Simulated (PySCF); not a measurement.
# From one method to the next for SbS⁺, part 3 of 3

PySCF 2.14.0; each run moves one setting of the base script, with the edits that it forces. The steps go on from the part before.

**4. Pbe0 (RKS)**

Run 2 changes functional: none (Hartree–Fock) → pbe0; SCF type: RHF → RKS; step after the SCF: mp2 → analyze.

input.py

```python
from pyscf import gto, dft

mol = gto.M(
    atom='Sb 0 0 0; S 0 0 2.205',
    basis='def2-svpd',
    ecp={'Sb': 'def2-svpd'},
    charge=1,
    spin=0,
    symmetry=True,
    verbose=4,
)
mf = dft.RKS(mol, xc='pbe0')
mf.kernel()
mf.mulliken_pop()
mf.dip_moment()
print('orbital energies (hartree):', mf.mo_energy[..., max(0, mol.nelec[1]-3):mol.nelec[0]+3].round(4))
```

The run is started by

```bash
python input.py
```

The program printed:

```text
PySCF version 2.14.0

[INPUT] verbose = 4
[INPUT] num. atoms = 2
[INPUT] num. electrons = 38
[INPUT] charge = 1
[INPUT] spin (= nelec alpha-beta = 2S) = 0
[INPUT] symmetry True subgroup None
[INPUT] Mole.unit = angstrom
[INPUT] Symbol           X                Y                Z      unit          X                Y                Z       unit  Magmom
[INPUT]  1 Sb     0.000000000000   0.000000000000   0.000000000000 AA    0.000000000000   0.000000000000   0.000000000000 Bohr   0.0
[INPUT]  2 S      0.000000000000   0.000000000000   2.205000000000 AA    0.000000000000   0.000000000000   4.166846104666 Bohr   0.0

nuclear repulsion = 88.3161966524082
point group symmetry = Coov
symmetry origin: [0.         0.         0.99506773]
symmetry axis x: [1. 0. 0.]
symmetry axis y: [0. 1. 0.]
symmetry axis z: [0. 0. 1.]
num. orbitals of irrep A1 = 23
num. orbitals of irrep E1x = 13
num. orbitals of irrep E1y = 13
num. orbitals of irrep E2x = 5
num. orbitals of irrep E2y = 5
number of shells = 23
number of NR pGTOs = 112
number of NR cGTOs = 59
basis = def2-svpd
ecp = {'Sb': 'def2-svpd'}

******** <class 'pyscf.dft.rks_symm.SymAdaptedRKS'> ********
method = SymAdaptedRKS
initial guess = minao
damping factor = 0
level_shift factor = 0
DIIS = <class 'pyscf.scf.diis.CDIIS'>
diis_start_cycle = 1
diis_space = 8
diis_damp = 0
SCF conv_tol = 1e-09
SCF conv_tol_grad = None
SCF max_cycles = 50
direct_scf = True
direct_scf_tol = 1e-13
XC library pyscf.dft.libxc version 7.0.0
    S. Lehtola, C. Steigemann, M. J.T. Oliveira, and M. A.L. Marques.,  SoftwareX 7, 1–5 (2018)
XC functionals = pbe0
    C. Adamo and V. Barone.,  J. Chem. Phys. 110, 6158 (1999)
    M. Ernzerhof and G. E. Scuseria.,  J. Chem. Phys. 110, 5029 (1999)
radial grids:
    Treutler-Ahlrichs [JCP 102, 346 (1995); DOI:10.1063/1.469408] (M4) radial grids

becke partition: Becke, JCP 88, 2547 (1988); DOI:10.1063/1.454033
pruning grids: <function nwchem_prune>
grids dens level: 3
symmetrized grids: True
atomic radii adjust function: <function treutler_atomic_radii_adjust>
small_rho_cutoff = 0
Freeze 0 electrons in irreps []
    38 free electrons in irreps A1 E1x E1y E2x E2y
Set gradient conv threshold to 3.16228e-05
Initial guess from minao.
tot grids = 40840
init E= -612.89130345914
HOMO (A1) = -0.855145581199423  LUMO (E1y) = -0.640930815057601  gap/eV = 5.82908
cycle= 1 E= -634.892850631185  delta_E=  -22  |g|= 2.95  |ddm|= 10.5
HOMO (A1) = -0.406396968361594  LUMO (E2y) = -0.405320570534372  gap/eV = 0.02929
cycle= 2 E= -621.342541991555  delta_E= 13.6  |g|= 11.1  |ddm|= 11.1
HOMO (A1) = -0.386295850280426  LUMO (E1y) = -0.273522903365699  gap/eV = 3.06871
cycle= 3 E= -635.214784963941  delta_E= -13.9  |g|= 2.71  |ddm|= 6.85
HOMO (E1y) = -0.44365683101653  LUMO (E1y) = -0.31073392137829  gap/eV = 3.61702
cycle= 4 E= -637.867594822235  delta_E= -2.65  |g|= 0.36  |ddm|= 3.76
HOMO (E1y) = -0.578226379493274  LUMO (E1y) = -0.376175108559336  gap/eV = 5.49810
cycle= 5 E= -637.808183419296  delta_E= 0.0594  |g|= 0.476  |ddm|= 1.05
HOMO (E1y) = -0.540674702287752  LUMO (E1y) = -0.370690789437478  gap/eV = 4.62550
cycle= 6 E= -637.899880540101  delta_E= -0.0917  |g|= 0.0442  |ddm|= 0.535
HOMO (E1y) = -0.537486674632679  LUMO (E1y) = -0.365718696836072  gap/eV = 4.67404
cycle= 7 E= -637.900620932427  delta_E= -0.00074  |g|= 0.00293  |ddm|= 0.0617
HOMO (E1y) = -0.537033319495685  LUMO (E1y) = -0.365068544832631  gap/eV = 4.67940
cycle= 8 E= -637.900623727949  delta_E= -2.8e-06  |g|= 0.00103  |ddm|= 0.00657
HOMO (E1y) = -0.537060044419749  LUMO (E1y) = -0.365131952498524  gap/eV = 4.67840
cycle= 9 E= -637.900624179014  delta_E= -4.51e-07  |g|= 0.000211  |ddm|= 0.00134
HOMO (E1y) = -0.537029615251656  LUMO (E1y) = -0.365123879125213  gap/eV = 4.67779
cycle= 10 E= -637.900624192155  delta_E= -1.31e-08  |g|= 8.99e-05  |ddm|= 0.000315
HOMO (E1y) = -0.537037669659481  LUMO (E1y) = -0.365126671957901  gap/eV = 4.67794
cycle= 11 E= -637.900624195258  delta_E= -3.1e-09  |g|= 4.46e-06  |ddm|= 0.00012
HOMO (E1y) = -0.537037520313555  LUMO (E1y) = -0.365125779233574  gap/eV = 4.67796
cycle= 12 E= -637.900624195266  delta_E= -7.84e-12  |g|= 1.95e-06  |ddm|= 9.25e-06
HOMO (E1y) = -0.537037903095401  LUMO (E1y) = -0.365125724147137  gap/eV = 4.67797
Extra cycle  E= -637.90062419525  delta_E= 1.58e-11  |g|= 6.32e-06  |ddm|= 9.45e-06
converged SCF energy = -637.90062419525
 ** Mulliken pop  **
pop of  0 Sb 4s           2.11038
pop of  0 Sb 5s          -0.07082
pop of  0 Sb 6s           1.50622
pop of  0 Sb 7s           0.34660
pop of  0 Sb 8s          -0.02283
pop of  0 Sb 4px          0.99517
pop of  0 Sb 4py          0.99517
pop of  0 Sb 4pz          0.97939
pop of  0 Sb 5px          1.00809
pop of  0 Sb 5py          1.00809
pop of  0 Sb 5pz          1.02834
pop of  0 Sb 6px          0.35953
pop of  0 Sb 6py          0.35953
pop of  0 Sb 6pz          0.66145
pop of  0 Sb 7px          0.17393
pop of  0 Sb 7py          0.17393
pop of  0 Sb 7pz          0.11557
pop of  0 Sb 4dxy         1.95630
pop of  0 Sb 4dyz         1.95575
pop of  0 Sb 4dz^2        1.95452
pop of  0 Sb 4dxz         1.95575
pop of  0 Sb 4dx2-y2      1.95630
pop of  0 Sb 5dxy         0.04468
pop of  0 Sb 5dyz         0.07696
pop of  0 Sb 5dz^2        0.08037
pop of  0 Sb 5dxz         0.07696
pop of  0 Sb 5dx2-y2      0.04468
pop of  0 Sb 6dxy        -0.00103
pop of  0 Sb 6dyz        -0.00969
pop of  0 Sb 6dz^2       -0.00216
pop of  0 Sb 6dxz        -0.00969
pop of  0 Sb 6dx2-y2     -0.00103
pop of  1 S 1s            1.99943
pop of  1 S 2s            1.98614
pop of  1 S 3s            1.34819
pop of  1 S 4s            0.61928
pop of  1 S 5s            0.01469
pop of  1 S 2px           1.97469
pop of  1 S 2py           1.97469
pop of  1 S 2pz           1.97483
pop of  1 S 3px           0.54938
pop of  1 S 3py           0.54938
pop of  1 S 3pz           0.58408
pop of  1 S 4px           0.83274
pop of  1 S 4py           0.83274
pop of  1 S 4pz           0.73467
pop of  1 S 5px           0.04104
pop of  1 S 5py           0.04104
pop of  1 S 5pz           0.02994
pop of  1 S 3dxy          0.00000
pop of  1 S 3dyz          0.00964
pop of  1 S 3dz^2         0.01573
pop of  1 S 3dxz          0.00964
pop of  1 S 3dx2-y2       0.00000
pop of  1 S 4dxy          0.00004
pop of  1 S 4dyz          0.03277
pop of  1 S 4dz^2         0.00600
pop of  1 S 4dxz          0.03277
pop of  1 S 4dx2-y2       0.00004
 ** Mulliken atomic charges  **
charge of    0Sb =      1.19356
charge of    1S =     -0.19356

WARN: System has nonzero charge 1; the dipole moment is origin-dependent.
Location of origin: [0. 0. 0.]

Dipole moment(X, Y, Z, Debye):  0.00000,  0.00000,  0.90702
orbital energies (hartree): [-0.5647 -0.537  -0.537  -0.3651 -0.3651 -0.2251]
```

It took 2.5 s on 1 thread, shared host.

Result: E(SCF) = -637.900624 Eh, 12 cycles.

**5. ROHF**

Run 3 changes SCF type: RHF → ROHF.

input.py

```python
from pyscf import gto, scf, mp

mol = gto.M(
    atom='Sb 0 0 0; S 0 0 2.205',
    basis='def2-svpd',
    ecp={'Sb': 'def2-svpd'},
    charge=1,
    spin=0,
    symmetry=True,
    verbose=4,
)
mf = scf.ROHF(mol)
mf.kernel()
mp.MP2(mf, frozen=9).kernel()
mf.dip_moment()
print('orbital energies (hartree):', mf.mo_energy[..., max(0, mol.nelec[1]-3):mol.nelec[0]+3].round(4))
```

The run is started by

```bash
python input.py
```

The program printed:

```text
PySCF version 2.14.0

[INPUT] verbose = 4
[INPUT] num. atoms = 2
[INPUT] num. electrons = 38
[INPUT] charge = 1
[INPUT] spin (= nelec alpha-beta = 2S) = 0
[INPUT] symmetry True subgroup None
[INPUT] Mole.unit = angstrom
[INPUT] Symbol           X                Y                Z      unit          X                Y                Z       unit  Magmom
[INPUT]  1 Sb     0.000000000000   0.000000000000   0.000000000000 AA    0.000000000000   0.000000000000   0.000000000000 Bohr   0.0
[INPUT]  2 S      0.000000000000   0.000000000000   2.205000000000 AA    0.000000000000   0.000000000000   4.166846104666 Bohr   0.0

nuclear repulsion = 88.3161966524082
point group symmetry = Coov
symmetry origin: [0.         0.         0.99506773]
symmetry axis x: [1. 0. 0.]
symmetry axis y: [0. 1. 0.]
symmetry axis z: [0. 0. 1.]
num. orbitals of irrep A1 = 23
num. orbitals of irrep E1x = 13
num. orbitals of irrep E1y = 13
num. orbitals of irrep E2x = 5
num. orbitals of irrep E2y = 5
number of shells = 23
number of NR pGTOs = 112
number of NR cGTOs = 59
basis = def2-svpd
ecp = {'Sb': 'def2-svpd'}

******** <class 'pyscf.scf.hf_symm.SymAdaptedROHF'> ********
method = SymAdaptedROHF
initial guess = minao
damping factor = 0
level_shift factor = 0
DIIS = <class 'pyscf.scf.diis.CDIIS'>
diis_start_cycle = 1
diis_space = 8
diis_damp = 0
SCF conv_tol = 1e-09
SCF conv_tol_grad = None
SCF max_cycles = 50
direct_scf = True
direct_scf_tol = 1e-13
num. doubly occ = 19  num. singly occ = 0
Freeze 0 electrons in irreps []
    38 free electrons in irreps A1 E1x E1y E2x E2y
Set gradient conv threshold to 3.16228e-05
init E= -610.632014376888
HOMO (A1) = -0.854501627570059  LUMO (E1y) = -0.617446920589691
cycle= 1 E= -634.716719285996  delta_E= -24.1  |g|= 2.28  |ddm|= 6.73
HOMO (A1) = -0.416282381795718  LUMO (A1) = -0.235285191239112
cycle= 2 E= -634.86401091114  delta_E= -0.147  |g|= 2.13  |ddm|= 4.09
HOMO (E1y) = -0.518078083012176  LUMO (E1y) = -0.262621861798087
cycle= 3 E= -636.379576910431  delta_E= -1.52  |g|= 0.163  |ddm|= 1.94
HOMO (E1y) = -0.619913526633617  LUMO (E1y) = -0.260252824401833
cycle= 4 E= -636.390022685458  delta_E= -0.0104  |g|= 0.0875  |ddm|= 0.288
HOMO (E1y) = -0.609851358034208  LUMO (E1y) = -0.256813846350669
cycle= 5 E= -636.393224317601  delta_E= -0.0032  |g|= 0.0202  |ddm|= 0.106
HOMO (E1y) = -0.610807633369567  LUMO (E1y) = -0.256740832753022
cycle= 6 E= -636.393610302033  delta_E= -0.000386  |g|= 0.00599  |ddm|= 0.0552
HOMO (E1y) = -0.610341462319999  LUMO (E1y) = -0.256184126698875
cycle= 7 E= -636.393658549323  delta_E= -4.82e-05  |g|= 0.00276  |ddm|= 0.0173
HOMO (E1y) = -0.610690545697801  LUMO (E1y) = -0.256382768376408
cycle= 8 E= -636.393669133034  delta_E= -1.06e-05  |g|= 0.000982  |ddm|= 0.00959
HOMO (E1y) = -0.610544230687887  LUMO (E1y) = -0.256379392605035
cycle= 9 E= -636.393669922393  delta_E= -7.89e-07  |g|= 9.2e-05  |ddm|= 0.0029
HOMO (E1y) = -0.610555659982563  LUMO (E1y) = -0.256385827213464
cycle= 10 E= -636.39366993069  delta_E= -8.3e-09  |g|= 1.89e-05  |ddm|= 0.000223
HOMO (E1y) = -0.610555171615371  LUMO (E1y) = -0.256387603536063
cycle= 11 E= -636.39366993101  delta_E= -3.2e-10  |g|= 2.08e-06  |ddm|= 4.13e-05
HOMO (E1y) = -0.610555065888459  LUMO (E1y) = -0.256387672447151
Extra cycle  E= -636.393669931014  delta_E= -4.09e-12  |g|= 7.36e-07  |ddm|= 4.79e-06
converged SCF energy = -636.393669931014

WARN: RMP2 method does not support ROHF method. ROHF object is converted to UHF object and UMP2 method is called.

******** <class 'pyscf.mp.ump2.UMP2'> ********
nocc = (np.int64(10), np.int64(10)), nmo = (50, 50)
frozen orbitals 9
E(UMP2) = -636.644133495151  E_corr = -0.250463564136879
E(SCS-UMP2) = -636.634914108135  E_corr = -0.241244177120565
E_corr(same-spin) = -0.0684370382811804
E_corr(oppo-spin) = -0.182026525855699

WARN: System has nonzero charge 1; the dipole moment is origin-dependent.
Location of origin: [0. 0. 0.]

Dipole moment(X, Y, Z, Debye):  0.00000,  0.00000,  0.10899
orbital energies (hartree): [-0.652  -0.6106 -0.6106 -0.2564 -0.2564 -0.1136]
```

It took 1.1 s on 1 thread, shared host.

Result: E(SCF) = -636.393670 Eh (no change), 11 cycles, E(MP2) − E(SCF) = -0.25046 Eh.

**6. Side by side**

The summary covers parts 1 to 3.

```
                  run  E(SCF) (hartree)  from base (eV)  cycles  gap (eV)                           after the SCF
                 base       -636.393670               0      11      9.64  MP2 correlation -6.815 eV, core frozen
geometry optimisation       -636.393670          0.0000      11      9.64                 bond 2.123 Å, -0.107 eV
           pbe0 (RKS)       -637.900624  not comparable      12      4.68                                     n/a
                 ROHF       -636.393670          0.0000      11       n/a  MP2 correlation -6.815 eV, core frozen
```

SCF columns refer to the geometry typed in the script.

Wall time on 1 thread, shared host, start-up included: base 0.98 s; geometry optimisation 8.5 s; pbe0 (RKS) 2.5 s; ROHF 1.1 s.

**Reading.** The SCF energy stays the same, to the digits that matter, with ROHF. Total energies of different functionals can't be compared with each other; differences within one functional can. The dearest run is “geometry optimisation”, at 8.5 s against 0.98 s.
